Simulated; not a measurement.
Molecular dynamics of Li3Mo2P4O16, charge -1

The input (input.yaml):

```yaml
accuracy: low
crystal:
  lattice:
    - [-2.497721, -4.326179, 0.0]
    - [7.493163, -4.326179, 0.0]
    - [0.0, 0.0, 7.52232]
  atoms:
    - { symbol: Li, position: [-0.05960611, 0.2863801, 0.27052879] }
    - { symbol: Li, position: [-0.19149292, 0.70374463, 0.95791687] }
    - { symbol: Mo, position: [0.46150698, 0.48717213, 0.53841983] }
    - { symbol: P, position: [-0.01935988, 0.31854499, 0.7150338] }
    - { symbol: P, position: [-0.00389399, 0.66420772, 0.32030159] }
    - { symbol: O, position: [0.08927485, 0.19047984, 0.60624294] }
    - { symbol: O, position: [0.07482623, 0.47894593, 0.66716159] }
    - { symbol: O, position: [-0.00321794, 0.65938538, 0.12731473] }
    - { symbol: O, position: [0.67464714, 0.33505279, 0.6842345] }
    - { symbol: O, position: [0.82692015, 0.50816178, 0.35074453] }
    - { symbol: O, position: [0.92507436, 0.81487317, 0.39973252] }
    - { symbol: O, position: [0.07415691, 0.27302504, 0.90344925] }
    - { symbol: O, position: [0.29340147, 0.63216411, 0.37028372] }
    - { symbol: Li, position: [0.49256074, 0.16187356, 0.85627099] }
    - { symbol: Mo, position: [0.00085011, -0.00670804, 0.53025127] }
    - { symbol: P, position: [0.47266828, 0.83606218, 0.75126815] }
    - { symbol: P, position: [0.48142762, 0.11821872, 0.2897432] }
    - { symbol: O, position: [0.53091299, 0.67808874, 0.67084693] }
    - { symbol: O, position: [0.63360437, 0.96641013, 0.64919009] }
    - { symbol: O, position: [0.45017436, 0.13230242, 0.09050559] }
    - { symbol: O, position: [0.16916765, 0.8704938, 0.72938142] }
    - { symbol: O, position: [0.32729524, -0.01790641, 0.38673467] }
    - { symbol: O, position: [0.38025551, 0.29210639, 0.34127169] }
    - { symbol: O, position: [0.52653698, 0.82597818, 0.9407226] }
    - { symbol: O, position: [0.79983338, 0.09589192, 0.3215718] }
total_charge: -1
basis:
  ecutwfc: 420.0
kpoints:
  mp_grid: { grid: [2, 1, 2] }
hamiltonian:
  xc: lda
scf:
  occupations: { method: fermi_dirac, width: 0.05 }
  lower_state_search: "off"
md:
  timestep: 1
  n_steps: 400
  ensemble: nvt_nose_hoover
  temperature: 2400.0
  initial_velocities: maxwell_boltzmann
  seed: 828037
  nose_hoover: { tau: 50.0, chain_length: 5 }
```

Command:

```bash
$ dft run input.yaml --threads 1 --pin off --max-ram 3072MiB --backend cpu --events-out ev --progress --plain --runs-dir out
```

It goes on from the last frame of an earlier run, with new velocities.

Output, in part (step lines):

```
md step     0: t =     0.00 fs  T =  2400.0 K  F+E_penalty+E_count = -22080.94436434 eV  E_kin = 7.445376 eV  conserved = -22073.49898840 eV  (23 SCF iters)
md step     1: t =     1.00 fs  T =  2353.6 K  F+E_penalty+E_count = -22080.80007288 eV  E_kin = 7.301582 eV  conserved = -22073.49850539 eV  (19 SCF iters)
md step     2: t =     2.00 fs  T =  2277.2 K  F+E_penalty+E_count = -22080.56119174 eV  E_kin = 7.064276 eV  conserved = -22073.49706328 eV  (20 SCF iters)
md step     3: t =     3.00 fs  T =  2177.1 K  F+E_penalty+E_count = -22080.24833756 eV  E_kin = 6.753962 eV  conserved = -22073.49493883 eV  (20 SCF iters)
md step     4: t =     4.00 fs  T =  2063.8 K  F+E_penalty+E_count = -22079.89347125 eV  E_kin = 6.402506 eV  conserved = -22073.49241688 eV  (20 SCF iters)
md step     5: t =     5.00 fs  T =  1949.7 K  F+E_penalty+E_count = -22079.53527146 eV  E_kin = 6.048442 eV  conserved = -22073.48981896 eV  (12 SCF iters)
md step     6: t =     6.00 fs  T =  1847.6 K  F+E_penalty+E_count = -22079.21387395 eV  E_kin = 5.731676 eV  conserved = -22073.48752645 eV  (9 SCF iters)
md step     7: t =     7.00 fs  T =  1768.9 K  F+E_penalty+E_count = -22078.96480029 eV  E_kin = 5.487458 eV  conserved = -22073.48593259 eV  (7 SCF iters)
[... lines left out ...]
md step   400: t =   400.00 fs  T =  3018.1 K  F+E_penalty+E_count = -22076.97961850 eV  E_kin = 9.362794 eV  conserved = -22073.48581282 eV  (18 SCF iters)
```

The steps, from the saved trajectory:

| time (fs) | T (K) | potential energy less start (eV) | conserved less start (meV/atom) |
| --- | --- | --- | --- |
| 0.0 | 2400 | 0.000 | 0.00 |
| 13.0 | 1902 | 1.603 | 0.25 |
| 26.0 | 1959 | 1.666 | 0.33 |
| 39.0 | 2145 | 1.483 | 0.34 |
| 52.0 | 2026 | 2.497 | 0.53 |
| 65.0 | 2333 | 2.281 | 0.50 |
| 78.0 | 2851 | 1.530 | 0.33 |
| 91.0 | 2331 | 3.606 | 0.50 |
| 104.0 | 2683 | 2.798 | 0.25 |
| 117.0 | 2194 | 4.450 | 0.39 |
| 130.0 | 2764 | 2.814 | 0.33 |
| 143.0 | 1894 | 5.554 | 0.76 |
| 156.0 | 2902 | 2.500 | 0.33 |
| 169.0 | 2862 | 2.554 | 0.43 |
| 182.0 | 2756 | 2.623 | 0.38 |
| 195.0 | 2961 | 1.537 | 0.35 |
| 208.0 | 1905 | 4.286 | 0.67 |
| 221.0 | 2667 | 1.493 | 0.15 |
| 234.0 | 2132 | 2.703 | 0.38 |
| 247.0 | 2231 | 2.071 | 0.34 |
| 260.0 | 2388 | 1.308 | 0.18 |
| 273.0 | 2192 | 1.708 | 0.28 |
| 286.0 | 1793 | 2.845 | 0.37 |
| 299.0 | 1759 | 3.018 | 0.40 |
| 312.0 | 2585 | 0.738 | 0.16 |
| 325.0 | 2527 | 1.295 | -0.08 |
| 338.0 | 2613 | 1.498 | 0.22 |
| 351.0 | 2604 | 2.159 | 0.40 |
| 364.0 | 1759 | 5.402 | 0.44 |
| 377.0 | 2223 | 4.774 | 0.34 |
| 390.0 | 2536 | 4.811 | 0.32 |

The run went to its last step. The conserved energy stayed within 0.87 meV per atom of its start (net change 0.53 meV per atom), so the integration is sound. A run of 0.4 ps of so small a system gives no equilibrium averages. Limits of this set-up: coarse k mesh, low accuracy level, charged cell in a uniform background, uncorrected.

Mean squared displacements from the first frame to the last, about the centre of mass: Li 14.68 Å², Mo 0.07 Å², P 0.14 Å², O 0.77 Å².

Last frame:

```xyz
25
Lattice="-2.4977 -4.3262 0.0000 7.4932 -4.3262 0.0000 0.0000 0.0000 7.5223" Properties=species:S:1:pos:R:3
Li 1.122 0.066 0.440
Li 2.310 -4.874 6.558
Mo 2.492 -4.055 3.710
P 2.697 -1.370 5.608
P 5.118 -2.806 2.333
O 1.530 -0.563 5.800
O 2.568 -2.275 4.419
O 6.384 -2.576 1.366
O 1.438 -4.779 5.104
O 2.281 -5.672 2.581
O 3.222 -7.828 3.424
O 2.739 -2.154 6.935
O 3.861 -3.529 1.735
Li -3.016 -0.973 9.133
Mo 0.040 0.005 4.124
P 4.966 -5.260 5.819
P -0.180 -3.006 2.128
O 3.868 -5.220 4.491
O 5.237 -6.958 5.101
O -0.534 -2.755 0.736
O 6.327 -4.761 5.591
O -0.586 -1.713 2.996
O 1.223 -3.373 2.308
O 4.517 -4.810 7.137
O -1.044 -4.011 2.768
```

Time of the run: 13 min on 1 thread of AMD EPYC 9R45 96-Core Processor (Zen 5), with other jobs on the host, peak memory 0.7 GiB.
